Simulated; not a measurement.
# ZrH3 (doublet): correlated methods under varied settings

Aim: run ZrH3 (doublet) at one geometry under a spread of methods and options, and see what each costs and gives.

Program: an electronic-structure code, Gaussian basis. Level of theory: the settings change from run to run. These are calculated values, not measurements.

29 further runs of the same task are left out: 13 for a known fault of the program, 8 that didn't finish, 8 set aside as unsound or not needed.

## Step 1: The system

The geometry is a PBE0/def2-TZVP stationary point (not a proven minimum). No spin-orbit coupling is included. Elements past krypton take def2 core potentials.

4 atoms, charge 0, spin multiplicity 2.

Atoms are counted from 1 here; the program's logs count them from 0.

Bond lengths: Zr1–H2 1.860 Å, Zr1–H3 1.860 Å, Zr1–H4 1.860 Å. Angles: H2–Zr1–H3 120.0°, H2–Zr1–H4 120.0°, H3–Zr1–H4 120.0°.

Coordinates:

```xyz
4

Zr    0.00000    0.00000    0.00000
H     1.85986    0.01801    0.00770
H    -0.94552    1.60170   -0.00490
H    -0.91434   -1.61971   -0.00280
```

## Step 2: MP2 on ROHF/def2-mTZVP

in.yaml

```yaml
crystal:
  periodic: [false, false, false]
  atoms:
    - {symbol: Zr, position_ang: [0.000000, 0.000000, 0.000000]}
    - {symbol: H, position_ang: [1.859864, 0.018007, 0.007700]}
    - {symbol: H, position_ang: [-0.945522, 1.601699, -0.004900]}
    - {symbol: H, position_ang: [-0.914341, -1.619706, -0.002800]}
basis:
  gaussian: {orbitals: def2-mTZVP}
magnetization: {spin_polarized: false, initial_magnetization: 1}
hamiltonian: {pseudopotentials: {relativity: scalar}}
correlation: {method: mp2, electrons: valence}
```

On the command line:

```console
$ dft run in.yaml --threads 1 --pin off --events-out ev --progress --plain --max-ram 2393MiB
```

What it wrote:

```text
Functional definition: HF
  name "HF"
  cite "Fock, Z. Phys. 61, 126 (1930) doi:10.1007/BF01340294"
  parent pbe
  exchange = exact_x
  correlation = 0
500 factors; integrals over basis functions are off by at most 2.2e-4 eV
mean field evaluation 1: about -1309.2385 eV, gradient 1.5e1 eV
mean field evaluation 2: about -1309.2422 eV, gradient 1.5e1 eV
mean field evaluation 4: about -1310.8971 eV, gradient 1.8e0 eV
mean field evaluation 8: about -1310.9177 eV, gradient 4.9e-2 eV
mean field evaluation 16: about -1310.4649 eV, gradient 9.5e-1 eV
mean field evaluation 32: about -1310.9178 eV, gradient 4.9e-2 eV
mean field evaluation 64: about -1310.9178 eV, gradient 2.4e-6 eV
mean field -1310.91780089 eV, -48.1753406106 hartree, gradient 2.4e-6 eV, S^2 0.750000; 8 other end points of the search recorded, 0 dependent functions left out
mean field evaluation 96: about -1310.5044 eV, gradient 3.4e-2 eV
reference -1310.91780089 eV, -48.1753406106 hartree; 8, 7 occupied and 34, 35 virtual orbitals, 500 factors
second order -5.44118014 eV of doubles, -0.01897715 eV of singles
Total energy: -1316.37795818 eV, -48.3759976900 hartree
Relativity: scalar
```

Wall time 0.87 s (1 thread of Arm Neoverse V1, shared host).

## Step 3: MP2 on UHF/def2-mTZVP

in.yaml: that of step 2 with these lines changed.

```diff
@@ -9,4 +9,5 @@
   gaussian: {orbitals: def2-mTZVP}
-magnetization: {spin_polarized: false, initial_magnetization: 1}
-hamiltonian: {pseudopotentials: {relativity: scalar}}
-correlation: {method: mp2, electrons: valence}
+magnetization: {spin_polarized: true, initial_magnetization: 1}
+correlation: {method: mp2, electrons: all}
+accuracy: high
+scf: {lower_state_search: off}
```

Same command.

What it wrote, cut to the lines that bear on the results:

```text
Functional definition: HF
  name "HF"
  cite "Fock, Z. Phys. 61, 126 (1930) doi:10.1007/BF01340294"
  parent pbe
[...]
949 factors; integrals over basis functions are off by at most 3.2e-9 eV
[...]
mean field -1310.94827403 eV, -48.1764604778 hartree, gradient 2.9e-8 eV, S^2 0.755363; 0 other end points of the search recorded, 0 dependent functions left out
reference -1310.94827403 eV, -48.1764604778 hartree; 8, 7 occupied and 34, 35 virtual orbitals, 949 factors
second order -5.42144924 eV of doubles, -0.00000000 eV of singles
Total energy: -1316.36972326 eV, -48.3756950624 hartree
Checks for a lower state left out: stability, starts, cluster_reference, orbital_swaps, neighbouring_geometries, increment
```

It took 0.72 s on 1 thread of Arm Neoverse V1, shared host.

From the report: ⟨S²⟩ of the determinant 0.755 (pure doublet: 0.75).

## Step 4: HF/def2-SVP

in.yaml: that of step 3 with these lines changed.

```diff
@@ -8,6 +8,5 @@
 basis:
-  gaussian: {orbitals: def2-mTZVP}
-magnetization: {spin_polarized: true, initial_magnetization: 1}
-correlation: {method: mp2, electrons: all}
-accuracy: high
-scf: {lower_state_search: off}
+  gaussian: {orbitals: def2-SVP}
+magnetization: {spin_polarized: false, initial_magnetization: 1}
+hamiltonian: {xc: hf}
+output: {forces: true, orbitals: {seedname: orbitals}}
```

The command is unchanged.

What it wrote, cut to the lines that bear on the results:

```text
Functional definition: HF
  name "HF"
  cite "Fock, Z. Phys. 61, 126 (1930) doi:10.1007/BF01340294"
  parent pbe
[...]
489 factors; integrals over basis functions are off by at most 1.3e-3 eV
[...]
mean field -1310.96358933 eV, -48.1770233049 hartree, gradient 1.6e-5 eV, S^2 0.750000; 3 other end points of the search recorded, 0 dependent functions left out
[...]
reference -1310.96358933 eV, -48.1770233049 hartree; 8, 7 occupied and 38, 39 virtual orbitals, 489 factors
Total energy: -1310.96358933 eV, -48.1770233049 hartree
Atom 0 at     0.000000     0.000000     0.000000 Å, force     0.000008     0.000000     0.000000 eV/Å
Atom 1 at     1.859864     0.018007     0.007700 Å, force     0.358335     0.003469     0.001484 eV/Å
Atom 2 at    -0.945522     1.601699    -0.004900 Å, force    -0.182175     0.308601    -0.000944 eV/Å
Atom 3 at    -0.914341    -1.619706    -0.002800 Å, force    -0.176168    -0.312071    -0.000539 eV/Å
Dipole moment:    -0.000001    -0.000000    -0.000000 e Å
```

Run time: 0.57 s. Hardware: 1 thread of Arm Neoverse V1, shared host.

## Step 5: All runs side by side

```csv
level,correlated,functions,energy (eV),time
MP2 on ROHF/def2-mTZVP (relativity set),valence,42,-1316.3780,0.87 s
MP2 on UHF/def2-mTZVP,all,42,-1316.3697,0.72 s
HF/def2-SVP,,46,-1310.9636,0.57 s
```

## Step 6: Summary of results

| quantity | value |
| --- | --- |
| runs | 3 |
| quickest | HF/def2-SVP, 0.57 s |
| slowest | MP2 on ROHF/def2-mTZVP (relativity set), 0.87 s |

Total energies in different bases, with other cores or another treatment of relativity can't be set against each other. The times lie within a factor of two.
